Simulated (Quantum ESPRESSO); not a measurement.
# LiRh (P-6m2) in Quantum ESPRESSO: a series of runs, part 3 of 4

Quantum ESPRESSO 7.5.

## (4) Phonons, LDA

The input, pw.in:

```
&CONTROL
  calculation = 'scf'
  prefix = 'pwscf'
  outdir = './tmp'
  pseudo_dir = './pseudo'
  tprnfor = .true.
  tstress = .true.
  disk_io = 'low'
/
&SYSTEM
  ibrav = 0
  celldm(1) = 8
  nat = 2
  ntyp = 2
  ecutwfc = 45
  ecutrho = 360
  nbnd = 15
  occupations = 'smearing'
  smearing = 'gaussian'
  degauss = 0.01469973
/
&ELECTRONS
  conv_thr = 4d-10
  electron_maxstep = 120
  mixing_beta = 0.5
/
ATOMIC_SPECIES
Rh   102.9055 rh_lda_v1.4.uspp.F.UPF
Li     6.9400 li_lda_v1.4.uspp.F.UPF
CELL_PARAMETERS alat
  0.6265151837496   0.0000000000000   0.0000000000000
 -0.3132575918748   0.5425780649833   0.0000000000000
  0.0000000000000   0.0000000000000   1.0220121730623
ATOMIC_POSITIONS crystal
Rh     0.6666666667    0.3333333333    0.0000000000
Li     0.0000000000    0.0000000000    0.5000000000
K_POINTS automatic
11 11 6 0 0 0
```

The input, relax.in:

```
&CONTROL
  calculation = 'vc-relax'
  prefix = 'pwscf'
  outdir = './tmp'
  pseudo_dir = './pseudo'
  tprnfor = .true.
  tstress = .true.
  disk_io = 'low'
  nstep = 40
  forc_conv_thr = 0.0001
  etot_conv_thr = 1d-06
/
&SYSTEM
  ibrav = 0
  celldm(1) = 8
  nat = 2
  ntyp = 2
  ecutwfc = 45
  ecutrho = 360
  nbnd = 15
  occupations = 'smearing'
  smearing = 'gaussian'
  degauss = 0.01469973
/
&ELECTRONS
  conv_thr = 4d-10
  electron_maxstep = 120
  mixing_beta = 0.5
/
&IONS
  ion_dynamics = 'bfgs'
/
&CELL
  cell_dynamics = 'bfgs'
  press = 0
  press_conv_thr = 0.2
/
ATOMIC_SPECIES
Rh   102.9055 rh_lda_v1.4.uspp.F.UPF
Li     6.9400 li_lda_v1.4.uspp.F.UPF
CELL_PARAMETERS alat
  0.6265151837493  -0.0000000000000   0.0000000000000
 -0.3132575918746   0.5425780649836   0.0000000000000
  0.0000000000000   0.0000000000000   1.0220121730623
ATOMIC_POSITIONS crystal
Rh     0.6666666667    0.3333333333    0.0000000000
Li     0.0000000000    0.0000000000    0.5000000000
K_POINTS automatic
11 11 6 0 0 0
```

The input, scf2.in:

```
&CONTROL
  calculation = 'scf'
  prefix = 'pwscf'
  outdir = './tmp'
  pseudo_dir = './pseudo'
  tprnfor = .true.
  tstress = .true.
  disk_io = 'low'
/
&SYSTEM
  ibrav = 0
  celldm(1) = 8
  nat = 2
  ntyp = 2
  ecutwfc = 45
  ecutrho = 360
  nbnd = 15
  occupations = 'smearing'
  smearing = 'gaussian'
  degauss = 0.01469973
/
&ELECTRONS
  conv_thr = 1d-13
  electron_maxstep = 120
  mixing_beta = 0.5
  startingpot = 'file'
  startingwfc = 'file'
/
ATOMIC_SPECIES
Rh   102.9055 rh_lda_v1.4.uspp.F.UPF
Li     6.9400 li_lda_v1.4.uspp.F.UPF
CELL_PARAMETERS alat
  0.6159362219398   0.0000000000000   0.0000000000000
 -0.3079681109699   0.5334164153109   0.0000000000000
  0.0000000000000   0.0000000000000   1.0052141952453
ATOMIC_POSITIONS crystal
Rh     0.6666666667    0.3333333333    0.0000000000
Li     0.0000000000    0.0000000000    0.5000000000
K_POINTS automatic
11 11 6 0 0 0
```

The input, ph.in:

```
phonons of LiRh
&INPUTPH
  prefix = 'pwscf'
  outdir = './tmp'
  tr2_ph = 1d-18
  fildyn = 'dyn'
  niter_ph = 90
  alpha_mix(1) = 0.4
/
0.0000000000 0.0000000000 0.0000000000
```

The input, dynmat.in:

```
&INPUT
  fildyn = 'dyn'
  asr = 'crystal'
  filout = 'dynmat.disp'
  fileig = 'dynmat.eig'
/
```

Potentials or basis: GBRV 1.5 LDA.

Run with:

```bash
$ OMP_NUM_THREADS=1 pw.x -in pw.in > pw.out
$ OMP_NUM_THREADS=1 pw.x -in relax.in > relax.out
$ OMP_NUM_THREADS=1 pw.x -in scf2.in > scf2.out
$ OMP_NUM_THREADS=1 ph.x -in ph.in > ph.out
$ OMP_NUM_THREADS=1 dynmat.x -in dynmat.in > dynmat.out
```

pw.out:

```text
This program is part of the open-source Quantum ESPRESSO suite
     for quantum simulation of materials; please cite
[... 9 lines left out ...]
     --------------------
     sticks:   dense  smooth     PW     G-vecs:    dense   smooth      PW
     Sum         625     313     97                20413     7295    1315

     Using Slab Decomposition

     bravais-lattice index     =            0
     lattice parameter (alat)  =       8.0000  a.u.
     unit-cell volume          =     177.8770 (a.u.)^3
     number of atoms/cell      =            2
     number of atomic types    =            2
     number of electrons       =        18.00
     number of Kohn-Sham states=           15
     kinetic-energy cutoff     =      45.0000  Ry
     charge density cutoff     =     360.0000  Ry
     scf convergence threshold =      4.0E-10
     mixing beta               =       0.5000
     number of iterations used =            8  plain     mixing
     Exchange-correlation=  SLA  PZ   NOGX NOGC
                           (   1   1   0   0   0   0   0)

     celldm(1)=   8.000000  celldm(2)=   0.000000  celldm(3)=   0.000000
     celldm(4)=   0.000000  celldm(5)=   0.000000  celldm(6)=   0.000000

     crystal axes: (cart. coord. in units of alat)
               a(1) = (   0.626515   0.000000   0.000000 )
               a(2) = (  -0.313258   0.542578   0.000000 )
               a(3) = (   0.000000   0.000000   1.022012 )

     reciprocal axes: (cart. coord. in units 2 pi/alat)
               b(1) = (  1.596131  0.921526 -0.000000 )
               b(2) = (  0.000000  1.843053  0.000000 )
               b(3) = (  0.000000 -0.000000  0.978462 )

     PseudoPot. # 1 for Rh read from file:
     rh_lda_v1.4.uspp.F.UPF
     Pseudo is Ultrasoft + core correction, Zval = 15.0
     Generated by new atomic code, or converted to UPF format
     Using radial grid of  969 points,  7 beta functions with:
                l(1) =   0
                l(2) =   0
                l(3) =   1
                l(4) =   1
                l(5) =   2
                l(6) =   2
                l(7) =   2
     Q(r) pseudized with  8 coefficients,  rinner =    1.200   1.200   1.200
                                                       1.200   1.200

     PseudoPot. # 2 for Li read from file:
     li_lda_v1.4.uspp.F.UPF
     Pseudo is Ultrasoft, Zval =  3.0
     Generated by new atomic code, or converted to UPF format
     Using radial grid of  751 points,  5 beta functions with:
                l(1) =   0
                l(2) =   0
                l(3) =   0
                l(4) =   1
                l(5) =   1
     Q(r) pseudized with 10 coefficients,  rinner =    1.150   1.150   1.150

     atomic species   valence    mass     pseudopotential
     Rh               15.00   102.90550     Rh( 1.00)
     Li                3.00     6.94000     Li( 1.00)

     12 Sym. Ops. (no inversion) found

   Cartesian axes

     site n.     atom                  positions (alat units)
         1        Rh     tau(   1) = (   0.3132576   0.1808594   0.0000000  )
         2        Li     tau(   2) = (   0.0000000   0.0000000   0.5110061  )

     number of k points=    64  Gaussian smearing, width (Ry)=  0.0147
                       cart. coord. in units 2pi/alat
        k(    1) = (   0.0000000   0.0000000   0.0000000), wk =   0.0027548
        k(    2) = (   0.0000000   0.0000000   0.1630770), wk =   0.0055096
        k(    3) = (   0.0000000   0.0000000   0.3261540), wk =   0.0055096
        k(    4) = (   0.0000000   0.0000000  -0.4892310), wk =   0.0027548
        k(    5) = (   0.0000000   0.1675503   0.0000000), wk =   0.0165289
        k(    6) = (   0.0000000   0.1675503   0.1630770), wk =   0.0330579
[... 56 lines left out ...]
        k(   63) = (   0.4353083   0.9215264   0.3261540), wk =   0.0330579
        k(   64) = (   0.4353083   0.9215264  -0.4892310), wk =   0.0165289

     Dense  grid:    20413 G-vectors     FFT dimensions: (  32,  32,  50)

     Smooth grid:     7295 G-vectors     FFT dimensions: (  24,  24,  36)

     Initial potential from superposition of free atoms

     starting charge      17.0492, renormalised to      18.0000

     negative rho (up, down):  5.457E-02 0.000E+00
     Starting wfcs are   17 randomized atomic wfcs

     Self-consistent Calculation

     iteration #  1     ecut=    45.00 Ry     beta= 0.50
     Davidson diagonalization with overlap
     ethr =  1.00E-02,  avg # of iterations =  3.4

     negative rho (up, down):  5.884E-02 0.000E+00

     total energy              =    -183.71051509 Ry
     estimated scf accuracy    <       4.13077241 Ry

     iteration #  2     ecut=    45.00 Ry     beta= 0.50
     Davidson diagonalization with overlap
     ethr =  1.00E-02,  avg # of iterations =  2.3

     negative rho (up, down):  5.549E-02 0.000E+00

     total energy              =    -185.19387891 Ry
     estimated scf accuracy    <       4.25760307 Ry

     iteration #  3     ecut=    45.00 Ry     beta= 0.50
     Davidson diagonalization with overlap
     ethr =  1.00E-02,  avg # of iterations =  1.9

     negative rho (up, down):  5.526E-02 0.000E+00

     total energy              =    -185.69055621 Ry
     estimated scf accuracy    <       0.14112837 Ry

     iteration #  4     ecut=    45.00 Ry     beta= 0.50
     Davidson diagonalization with overlap
     ethr =  7.84E-04,  avg # of iterations =  1.6
[... 46 lines left out ...]
     negative rho (up, down):  5.405E-02 0.000E+00

     total energy              =    -185.66342635 Ry
     estimated scf accuracy    <       0.00000023 Ry

     iteration # 10     ecut=    45.00 Ry     beta= 0.50
     Davidson diagonalization with overlap
     ethr =  1.25E-09,  avg # of iterations =  1.6

     negative rho (up, down):  5.405E-02 0.000E+00

     total energy              =    -185.66342636 Ry
     estimated scf accuracy    <       0.00000003 Ry

     iteration # 11     ecut=    45.00 Ry     beta= 0.50
     Davidson diagonalization with overlap
     ethr =  1.82E-10,  avg # of iterations =  1.8

     negative rho (up, down):  5.405E-02 0.000E+00

     End of self-consistent calculation

          k = 0.0000 0.0000 0.0000 (   917 PWs)   bands (ev):

   -34.1176 -34.0572 -34.0572 -32.6792   5.5566   7.9338   9.4436   9.4436
    11.7829  11.7829  12.2680  19.2006  29.6870  29.7122  29.7122

          k = 0.0000 0.0000 0.1631 (   929 PWs)   bands (ev):

   -34.1215 -34.0572 -34.0572 -32.6749   5.6179   8.0621   9.4457   9.4457
    11.6799  11.7744  11.7744  20.0844  29.5328  29.6896  29.6896

          k = 0.0000 0.0000 0.3262 (   912 PWs)   bands (ev):

   -34.1291 -34.0572 -34.0572 -32.6665   5.7390   8.4884   9.4498   9.4498
    10.5033  11.7573  11.7573  22.1040  28.1653  29.6069  29.6072

          k = 0.0000 0.0000-0.4892 (   906 PWs)   bands (ev):

   -34.1329 -34.0572 -34.0572 -32.6623   5.7980   9.0856   9.4519   9.4519
     9.5849  11.7489  11.7489  23.8040  26.3435  29.5513  29.5514

          k = 0.0000 0.1676 0.0000 (   917 PWs)   bands (ev):

   -34.1104 -34.1103 -34.0697 -32.6736   5.8553   8.0479   9.2790   9.6733
    10.7704  11.7236  13.4175  19.1818  28.1767  28.7316  30.1867

          k = 0.0000 0.1676 0.1631 (   909 PWs)   bands (ev):

   -34.1141 -34.1102 -34.0697 -32.6698   5.9233   8.1676   9.2802   9.6754
    10.6434  11.7138  12.8742  20.1408  28.2282  28.8133  30.0093
[... 271 lines left out ...]
          k = 0.4353 0.9215 0.0000 (   900 PWs)   bands (ev):

   -34.5710 -34.4453 -34.0138 -32.6030   8.5419   8.7224   9.5086   9.6236
     9.9160  15.4011  16.8248  19.5611  22.3758  24.0559  24.1433

          k = 0.4353 0.9215 0.1631 (   906 PWs)   bands (ev):

   -34.5706 -34.4450 -34.0140 -32.6037   8.5165   8.7232   9.4102   9.6856
    10.1120  15.5908  16.6691  19.3382  21.5672  23.2457  24.0817

          k = 0.4353 0.9215 0.3262 (   900 PWs)   bands (ev):

   -34.5699 -34.4445 -34.0146 -32.6051   8.5007   8.6551   9.3553   9.7047
    10.5937  15.3293  17.0432  18.8621  20.4607  22.1656  24.2124

          k = 0.4353 0.9215-0.4892 (   898 PWs)   bands (ev):

   -34.5695 -34.4443 -34.0149 -32.6059   8.5361   8.5647   9.3607   9.6987
    10.9028  14.9120  17.8680  18.2866  19.9968  21.6495  24.4017

     the Fermi energy is    11.4440 ev

!    total energy              =    -185.66342636 Ry
     estimated scf accuracy    <          6.2E-11 Ry
     smearing contrib. (-TS)   =      -0.00258223 Ry
     internal energy E=F+TS    =    -185.66084414 Ry

     The total energy is F=E-TS. E is the sum of the following terms:
     one-electron contribution =     -77.40488690 Ry
     hartree contribution      =      47.40236880 Ry
     xc contribution           =     -33.04619888 Ry
     ewald contribution        =    -122.61212717 Ry

     convergence has been achieved in  11 iterations

     negative rho (up, down):  5.405E-02 0.000E+00

     Forces acting on atoms (cartesian axes, Ry/au):

     atom    1 type  1   force =    -0.00000000   -0.00000000    0.00000000
     atom    2 type  2   force =     0.00000000    0.00000000    0.00000000

     Total force =     0.000000     Total SCF correction =     0.000000

     Computing stress (Cartesian axis) and pressure

     negative rho (up, down):  5.405E-02 0.000E+00
          total   stress  (Ry/bohr**3)                   (kbar)     P=      -64.16
  -0.00052101  -0.00000000  -0.00000000          -76.64       -0.00       -0.00
  -0.00000000  -0.00052101  -0.00000000           -0.00      -76.64       -0.00
   0.00000000   0.00000000  -0.00026651            0.00        0.00      -39.20

=------------------------------------------------------------------------------=
   JOB DONE.
=------------------------------------------------------------------------------=
```

Run time: 4.5 min. Hardware: 1 thread of Intel Xeon Platinum 8488C (Sapphire Rapids), shared host; peak memory 0.16 GiB.

Results:

- Free energy: -2526.1067 eV
- Relaxed volume: 12.53 Å³/atom
- Relaxed cell: a = 2.608 Å, b = 2.608 Å, c = 4.255 Å, α = 90.00°, β = 90.00°, γ = 120.00°
- Space group after relaxing (to 0.05 Å): P-6m2 (No. 187)
- Pressure after relaxing: 0.0 GPa
- Band gap on the k mesh: none (metal or under the smearing width)
- Highest phonon frequency at Γ: 448 cm⁻¹

Step by step:
| step | energy change (eV) | largest force (eV/Å) | pressure (GPa) | volume (Å³) |
| --- | --- | --- | --- | --- |
| 1 | 0.0000 | 0.0000 | -6.42 | 26.36 |
| 2 | -0.0243 | 0.0000 | -2.10 | 25.51 |
| 3 | -0.0268 | 0.0000 | 0.04 | 25.11 |
| 4 | -0.0270 | 0.0000 | -0.01 | 25.10 |
| 5 | -0.0272 | 0.0000 | 0.00 | 25.08 |
| 6 | -0.0272 | 0.0000 | 0.00 | 25.06 |
| 7 | -0.0272 | 0.0000 | 0.00 | 25.06 |

Final structure:
```yaml
crystal:
  lattice:
    - [2.60752, 0.00000, 0.00000]
    - [-1.30376, 2.25817, 0.00000]
    - [0.00000, 0.00000, 4.25549]
  atoms:
    - { symbol: Rh, position: [0.66667, 0.33333, 0.00000] }
    - { symbol: Li, position: [0.00000, 0.00000, 0.50000] }
```

Levels at points of the mesh, in eV from the Fermi level:
```tsv
k point	band 7	band 8	band 9	band 10	band 11	band 12
(0.00, 0.00, 0.00)	-2.15	-2.15	0.37	0.37	0.76	8.14
(0.00, 0.00, -0.50)	-2.14	-2.14	-1.92	0.34	0.34	12.65
```

Phonon frequencies in cm⁻¹ (negative: imaginary):
| q point | frequencies |
| --- | --- |
| (0.000, 0.000, 0.000) | -10 -10 -8 184 184 448 |

Optical modes at Γ, degenerate ones joined:
| cm⁻¹ | components | symmetry | active in |
| --- | --- | --- | --- |
| 185 | 2 | E' | IR and Raman |
| 448 | 1 | A''2 | IR |

Caveat: the mesh is thin for the phonons of a metal.

(Continued in part 4 of 4.)
